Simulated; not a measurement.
**TiAl2: debugging inputs**

This session on TiAl2 sets out to alter the input in ways that users do by mistake, and trace each outcome to its cause.

Computed with an electronic-structure code (DFT PBEsol, scalar-relativistic, plane waves, PAW, unless a step's input says otherwise).

1 further run of the same task is left out (for a broken database entry). Runs told in other sessions of the task aren't counted.

### Step 1. Starting point

The structure is orthorhombic, space group Cmmm (No. 65). The conventional cell has a = 3.959 Å, b = 12.094 Å, c = 4.032 Å, α = 90.00°, β = 90.00°, γ = 90.00°. Ti (site symmetry m2m) has 10 Al at 2.68 to 2.92 Å in its first shell of neighbours. Around Al (site symmetry mmm) lie 4 Ti at 2.68 Å and 8 Al at 2.83 to 2.93 Å. Al (site symmetry m2m) has 6 Al at 2.67 to 2.93 Å and 6 Ti at 2.84 to 2.92 Å in its first shell of neighbours. Al (site symmetry mmm) is surrounded by 4 Ti at 2.70 Å and 8 Al at 2.83 to 2.91 Å.

Structure file:

```cif
data_structure
_symmetry_space_group_name_H-M 'P 1'
_symmetry_Int_Tables_number 1
_cell_length_a 6.3630
_cell_length_b 6.3630
_cell_length_c 4.0315
_cell_angle_alpha 90.000
_cell_angle_beta 90.000
_cell_angle_gamma 143.748
_cell_volume 96.52
loop_
_atom_site_label
_atom_site_type_symbol
_atom_site_fract_x
_atom_site_fract_y
_atom_site_fract_z
_atom_site_occupancy
Ti1 Ti 0.64900 0.35100 0.00000 1
Ti2 Ti 0.35100 0.64900 0.00000 1
Al1 Al 0.00000 0.00000 0.00000 1
Al2 Al 0.82400 0.17600 0.50000 1
Al3 Al 0.17600 0.82400 0.50000 1
Al4 Al 0.50000 0.50000 0.50000 1
```

Source of the structure: the Crystallography Open Database. It is taken as it stands there.

### Step 2. The base run, which the others are set against

Input file input.yaml:

```yaml
crystal:
  lattice:
    - [1.97955, -6.0472, 0.0]
    - [1.97955, 6.0472, 0.0]
    - [0.0, 0.0, 4.0315]
  atoms:
    - { symbol: Ti, position: [0.649, 0.351, 0.0] }
    - { symbol: Ti, position: [0.351, 0.649, 0.0] }
    - { symbol: Al, position: [0.0, 0.0, 0.0] }
    - { symbol: Al, position: [0.824, 0.176, 0.5] }
    - { symbol: Al, position: [0.176, 0.824, 0.5] }
    - { symbol: Al, position: [0.5, 0.5, 0.5] }
basis:
  ecutwfc: 420
kpoints:
  mp_grid: { grid: [10, 10, 10] }
hamiltonian:
  xc: pbesol
scf:
  occupations: { method: gaussian, width: 0.1 }
output:
  forces: true
  stress: true
  eigenvalues: true
  populations: true
```

Its results, from an earlier run: -1174.7459 eV/atom at zero smearing, pressure -2.81 GPa, largest force 0.859 eV/Å, no gap on the mesh, in 6 SCF cycles and 14 s.

Besides its fault, a trial may differ from the base in small things (no populations, a cap on cycles, a coarser mesh, a wider smearing) that keep it short.

### Step 3. Trial 1: an altered input

Input file input.yaml:

```yaml
crystal:
  lattice:
    - [1.97955, -6.0472, 0.0]
    - [1.97955, 6.0472, 0.0]
    - [0.0, 0.0, 4.0315]
  atoms:
    - { symbol: Ti, position: [0.6402220074, 0.3504307192, -0.0046125861] }
    - { symbol: Ti, position: [0.4000301168, 0.7078087143, -0.055613894] }
    - { symbol: Al, position: [-0.0013734884, 0.0171322485, -0.0036138203] }
    - { symbol: Al, position: [0.7532650919, 0.121112459, 0.5109833159] }
    - { symbol: Al, position: [0.2100219324, 0.8488041382, 0.4984910581] }
    - { symbol: Al, position: [0.445320523, 0.4707708193, 0.4756947096] }
basis:
  ecutwfc: 420
kpoints:
  mp_grid: { grid: [6, 6, 6] }
hamiltonian:
  xc: pbesol
scf:
  occupations: { method: gaussian, width: 0.1 }
output:
  forces: true
  stress: true
  eigenvalues: true
relax:
  adjacent_minimum: "off"
  f_tol: 0.005
  max_steps: 1
  cell: { stress_tol: 0.05 }
```

Started as:

```console
$ dft run input.yaml --threads 1 --pin off --max-ram 2560MiB --backend cpu --events-out ev --progress --plain --runs-dir out
```

Standard output:

```text
Warning: RAYON_NUM_THREADS=1 ignored (pool sized by the plan → 1); use --threads N
Engine: dft, x86_64-unknown-linux-gnu
Pseudopotentials: kind: paw
Pseudopotential: Ti, paw, valence charge 12, recommended cutoff 420 eV (normal), Ti.paw
Pseudopotential: Al, paw, valence charge 3, recommended cutoff 420 eV (normal), Al.paw
Functional definition: PBEsol
  exchange = pbesol_x
  correlation = pbesol_c
Crystal: 6 atoms, lattice volume = 96.520 Å³
Basis set: ecut = 420 eV, 1899 PW (Γ), exchange–correlation on 90×90×54 points (8 copies of the dense FFT grid, shifted against one another)
Bands: 24, of which v1, the nominal top of the filled ones, is band 18 counted from 1 (17 counted from 0)
Symmetry: 1 space group operations
Space group: P1 (ITA 1), of the structure as read, at distance tolerance 4.6e-5 Å
k-points: 112 of 216 (time reversal used)
Non-local potential: Ti, projectors of the file, l = 0: 3, l = 1: 2, l = 2: 3, l = 3: 1
Non-local potential: Al, projectors of the file, l = 0: 2, l = 1: 2, l = 2: 1
PAW form: soft (Blöchl's): semilocal exchange-correlation on the pseudo side does not see the compensation charge
PAW frozen core: Ti, regenerated for the run's functional, and the local potential with it (the file was generated under x = pbe(κ = 0.804, μ = 0.2195149727645171), c = pbe(β = 0.06672455060314922))
PAW frozen core: Al, regenerated for the run's functional, and the local potential with it (the file was generated under x = pbe(κ = 0.804, μ = 0.2195149727645171), c = pbe(β = 0.06672455060314922))
PAW one-centre angular grid: Ti, 590 points (default); XC on 64 Gauss nodes
PAW one-centre angular grid: Al, 110 points (default); XC on 64 Gauss nodes
Initial density: superposition of atomic densities (neutral atoms: chi_scale 0, normalization atom), corrected by the library's trained network
Initial wavefunctions: pseudopotential atomic-orbital guess
Functional: x = pbesol(κ = 0.804, μ = 0.12345679012345678), c = pbesol(β = 0.046)
SCF iter   1: F=—  HF=-7047.050352 eV  |F-HF|=—  |Δ(HF+E_count)|=         —  Δρ=4.61e-3  dr2=1.45e-2  ethr=1.77e-3  ⟨swp⟩=6.0  Hψ=13692  notcnv=0
preconditioner: auto → Kerker (q_TF=auto, 2.315 Å⁻¹)  [metal: Δε(μ)=0.000 eV  Ē_g=4.682 eV  σ=0.100 eV  W_gap=0.00  n_scr=26 (ndim 8)  ℏωp=16.9 eV  f_vac=0.000  D(μ)=3.35/eV (n_scr^D=26)]
SCF iter   2: F=—  HF=-7047.047231 eV  |F-HF|=—  |Δ(HF+E_count)|=   3.12e-3  Δρ=2.10e-3  dr2=3.58e-3  ethr=4.03e-5  ⟨swp⟩=2.1  Hψ=5016  notcnv=0  defer=7
SCF iter   3: F=—  HF=-7047.046541 eV  |F-HF|=—  |Δ(HF+E_count)|=   6.91e-4  Δρ=5.32e-4  dr2=3.61e-4  ethr=9.95e-6  ⟨swp⟩=2.4  Hψ=4173  notcnv=0  defer=7
SCF iter   4: F=—  HF=-7047.046467 eV  |F-HF|=—  |Δ(HF+E_count)|=   7.36e-5  Δρ=6.26e-5  dr2=4.92e-6  ethr=1.00e-6  ⟨swp⟩=2.0  Hψ=3549  notcnv=0  defer=7
SCF iter   5: F=—  HF=-7047.046462 eV  |F-HF|=—  |Δ(HF+E_count)|=   5.30e-6  Δρ=1.84e-5  dr2=2.69e-7  ethr=1.37e-8  ⟨swp⟩=2.0  Hψ=3689  notcnv=0  defer=7
SCF iter   6: F=—  HF=-7047.046464 eV  |F-HF|=—  |Δ(HF+E_count)|=   2.14e-6  Δρ=3.71e-6  dr2=1.40e-8  ethr=7.47e-10  ⟨swp⟩=2.8  Hψ=4554  notcnv=0  defer=7
SCF iter   7: F=—  HF=-7047.046464 eV  |F-HF|=—  |Δ(HF+E_count)|=   3.20e-9  Δρ=8.93e-7  dr2=6.84e-10  ethr=3.89e-11  ⟨swp⟩=2.2  Hψ=4191  notcnv=0  defer=7
SCF iter   8: F=-7047.046464 eV  HF=-7047.046464 eV  |F-HF|=4.00e-11  |Δ(HF+E_count)|=  2.00e-10  Δρ=2.31e-7  dr2=5.50e-11  ethr=1.00e-12  ⟨swp⟩=7.8  Hψ=11274  notcnv=0
SCF 1 converged in 8 iterations: F = -7047.046464 eV  dr2 = 5.50e-11
relax step   1: F+E_penalty+E_count = -7047.04646379 eV  Δ(F+E_penalty+E_count) = +0.000e0 eV  max|allowed force component| = 3.999e0 eV/Å  Δτ_max = 0.0000 Å  P = +3.071 GPa  Ω = 96.520 Å³  (8 SCF iters, accepted)
Step failed. What follows is not a result of the run: it is the report of the last solve that finished, which converged after 8 SCF iterations.
Free energy (F): -7047.046464 eV
Harris-Foulkes:  -7047.046464 eV  (|F-HF|=4.00e-11)
Internal energy: -7047.029627 eV  (E = F + TS)
E sigma→0 (E₀):  -7047.038046 eV
Entropy (-TS):   -0.016837 eV (-2.806 meV/atom)
Fermi energy:    9.915268 eV
--- Per-component energies (eV) ---
  E_band       = -327.305612
  E_kinetic    = 642.560434
  E_local      = -2359.683394  (includes V_loc(G=0)·N_el)
  E_nonlocal   = 64.231208
  E_hartree    = 1023.371305
  E_xc         = -353.316459
  E_vxc        = -362.540730  (∫ρ·V_xc dr)
  E_paw        = -3866.518565  (= ΣΔE_a)
  E_vpaw       = -358.615917  (= ΣTr[D̂ρ^β])
  E_aug_tail   = 0.000222  (compensation charges beyond the density's cutoff)
  E_ewald      = -2198.029704
  E_core_change = 0.355325  (= ΣΔE_core)
  E_smearing   = -0.016837  (= −TS)
  E_closure    = 0.000000  (closes the sum)
  Σ components = -7047.046464   (vs F -7047.046464, Δ=0.00e0)
--- Forces (eV/Å), atoms counted from 1 ---
  atom   1  Ti     0.52948780    -0.34919644    -0.44094187
  atom   2  Ti    -3.29489513     0.76685763     3.11144457
  atom   3  Al     0.02411212    -0.59668164    -0.41170560
  atom   4  Al     3.99876450    -1.12146573    -1.86490110
  atom   5  Al    -2.11847502     2.05566504    -0.46741713
  atom   6  Al     0.86100554    -0.75517907     0.07352355
  max |Σ_I F_I| component: 2.41e-6 eV/Å
--- Stress (GPa, compression-positive) ---
        4.229178      -4.914254      -2.895157
       -4.914254       3.030207      -0.489880
       -2.895157      -0.489880       1.952631
  P = ⅓ Tr σ = 3.0707 GPa (30.707 kbar)
--- Band table (eV; the first three rows and the last of 112) ---
  k-point 0: bands = ["-46.5596", "-46.2887", "-22.9921", "-22.9399", "-22.9288", "-22.7989", "-22.7011", "-22.6415", "0.1376", "3.8555", "4.3348", "7.5299", "8.1150", "8.2092", "8.6728", "8.8496", "9.2037", "9.7486", "10.4879", "10.5891", "10.8434", "11.2524", "11.4413", "12.7087"]
  k-point 1: bands = ["-46.5595", "-46.2886", "-22.9959", "-22.9396", "-22.9284", "-22.8028", "-22.7012", "-22.6412", "0.3969", "3.9428", "4.5813", "6.2518", "8.0100", "8.2137", "8.7504", "8.9582", "9.3364", "9.9085", "10.2532", "10.3734", "10.6728", "11.5552", "11.9534", "12.5853"]
  k-point 2: bands = ["-46.5592", "-46.2883", "-23.0034", "-22.9390", "-22.9276", "-22.8109", "-22.7011", "-22.6405", "1.1371", "3.8922", "4.7046", "5.2933", "7.6482", "7.7221", "8.7349", "9.0208", "9.4385", "9.9228", "10.2414", "10.4519", "10.6995", "11.6589", "11.7818", "12.1236"]
  k-point 111: bands = ["-46.5589", "-46.2882", "-23.0067", "-22.9384", "-22.9180", "-22.8154", "-22.7005", "-22.6507", "2.6148", "2.8875", "3.4842", "5.2662", "7.9889", "8.1514", "8.2022", "9.1307", "9.8666", "10.3422", "10.4305", "11.0935", "11.2397", "11.4315", "11.6145", "12.1767"]
End of that report.
Error: variable-cell relaxation did not converge after 1 steps: max|allowed force component| = 4.00e0 eV/Å (threshold 5.0e-3), largest principal stress residual = 9.09e0 GPa on the free part of the cell (threshold 5.0e-2). Raise `relax.max_steps` over both its present limit and 1, loosen the thresholds, or start from a cell closer to the target (`relax.cell.p_target` or `relax.cell.sigma_target`). Where this run's directory can be resumed (`checkpoint.write`), a resume goes on for up to `relax.max_steps` more
```

Wall time 16 s (1 thread of Intel Xeon 6975P-C (Granite Rapids), shared host); peak memory 0.57 GiB.

Cause: The run did not converge. The fault is a relaxation cut at too few steps. Forces or stress still stood over their tolerances at the last step allowed. Remedy: more steps.

(Continued in part 2 of 3.)
